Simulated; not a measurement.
# NiO2: a relaxation, part 3 of 3

Aim: relax the cell and atoms of NiO2.

DFT PBEsol, scalar-relativistic, plane waves, PAW. Earlier steps stand in the parts before.

## Step 4: Changing settings: mp_grid.shift [0.5, 0.5, 0.5], xc revpbe, ecutwfc left out

File input.yaml:

```yaml
crystal:
  lattice:
    - [2.784525755, 0.0, 0.0]
    - [-1.3922628775, 2.4114700413, 0.0]
    - [0.0, 0.0, 4.8789139732]
  atoms:
    - { symbol: Ni, position: [0.0, 0.0, 0.5] }
    - { symbol: O, position: [0.6666666667, 0.3333333333, 0.6912080179] }
    - { symbol: O, position: [0.3333333333, 0.6666666667, 0.3087919821] }
kpoints:
  mp_grid: { grid: [12, 12, 6], shift: [0.5, 0.5, 0.5] }
hamiltonian:
  xc: revpbe
scf:
  occupations: { method: gaussian, width: 0.02 }
output:
  forces: true
  eigenvalues: true
  stress: true
```

Started as:

```bash
dft run input.yaml --threads 1 --pin off --max-ram 2560MiB --backend cpu --events-out ev --progress --plain --runs-dir out
```

Log (excerpt; [...] marks lines left out):

```text
Warning: crystal.symmetry: narrowed to the stabiliser of the k-point mesh — unitary ops 12 → 4; excluded 8 operations that carry a point of the 12×12×6 mesh (shift [0.5, 0.5, 0.5]) off the mesh (the run samples exactly the mesh kpoints.mp_grid names, as under crystal.symmetry.detect: [...]
Warning: RAYON_NUM_THREADS=1 ignored (pool sized by the plan → 1); use --threads N
[...]
Pseudopotentials: kind: paw
Pseudopotential: Ni, paw, valence charge 18, recommended cutoff 420 eV (normal), Ni.paw
Pseudopotential: O, paw, valence charge 6, recommended cutoff 420 eV (normal), O.paw
[...]
--- Forces (eV/Å), atoms counted from 1 ---
  atom   1  Ni     0.00000000     0.00000000     0.00000000
  atom   2  O     -0.00001992     0.00001150     0.67008749
  atom   3  O      0.00001992    -0.00001150    -0.67008749
[...]
--- Stress (GPa, compression-positive) ---
       12.072346       0.000731       0.000013
        0.000731      12.073190      -0.000008
        0.000013      -0.000007       8.009382
  P = ⅓ Tr σ = 10.7183 GPa (107.183 kbar)
--- Band table (eV; the first three rows and the last of 234) ---
  k-point 0: bands = ["-97.6172", "-57.9985", "-57.9965", "-57.7110", "-12.9929", "-10.5975", "1.0682", "1.1184", "1.1678", "4.3829", "4.3889", "5.5327", "5.7490", "5.8291", "6.4816", "8.9328", "9.0563", "14.9026", "18.3119"]
[...]
```

Wall time 3.8 s (1 thread of Intel Xeon 6975P-C (Granite Rapids), shared host); peak memory 0.42 GiB.

| run | ending | energy change | pressure (GPa) | gap (eV) | force (eV/Å) | cycles | time |
| --- | --- | --- | --- | --- | --- | --- | --- |
| step 3 | converged | - | 0.0 | 1.04 | 0.00 | - | 39 s |
| variant | converged | not comparable | 10.7 | 1.14 | 0.67 | 7 | 3.8 s |

Total energies don't compare across a change of functional; the pressure goes from 0.0 to 10.7 GPa, the gap on the mesh goes from 1.04 to 1.14 eV and the largest force goes from 0.00 to 0.67 eV/Å. The k-point mesh changed too.

## Step 5: Outcome

What follows sums up all 3 parts. Changes of volume or cell count from the first structure of part 1.

```
                                                                                    quantity                                                                                             value
                                                                                relaxed cell                        a = 2.785 Å, b = 2.785 Å, c = 4.879 Å, α = 90.00°, β = 90.00°, γ = 120.00°
                                                                        space group (0.01 Å)                                                                                   P-3m1 (No. 164)
                                                                                      volume                                                                                     10.92 Å³/atom
                     formation energy (elements from runs with the same settings, not shown)                                                                                     -0.77 eV/atom
                                                                             gap on the mesh                                                                                           1.04 eV
step 4, run with mp_grid.shift [0.5, 0.5, 0.5], xc revpbe, ecutwfc left out (against step 3)  converged; the pressure goes from 0.0 to 10.7 GPa; the gap on the mesh goes from 1.04 to 1.14 eV
```

In words: The relaxed volume is 4.6 % larger than at the start. The shape changed too: the edges of the input's cell moved by -0.5, -0.5, +5.6 %. One edge grew alone, across layers that this level holds without a dispersion term. Layers here are held mostly by dispersion, which this level lacks, so their spacing and the stiffness across them are unreliable there.

These are semilocal Kohn-Sham gaps, which aren't the measured quantity. Such gaps usually fall short of the measured ones.
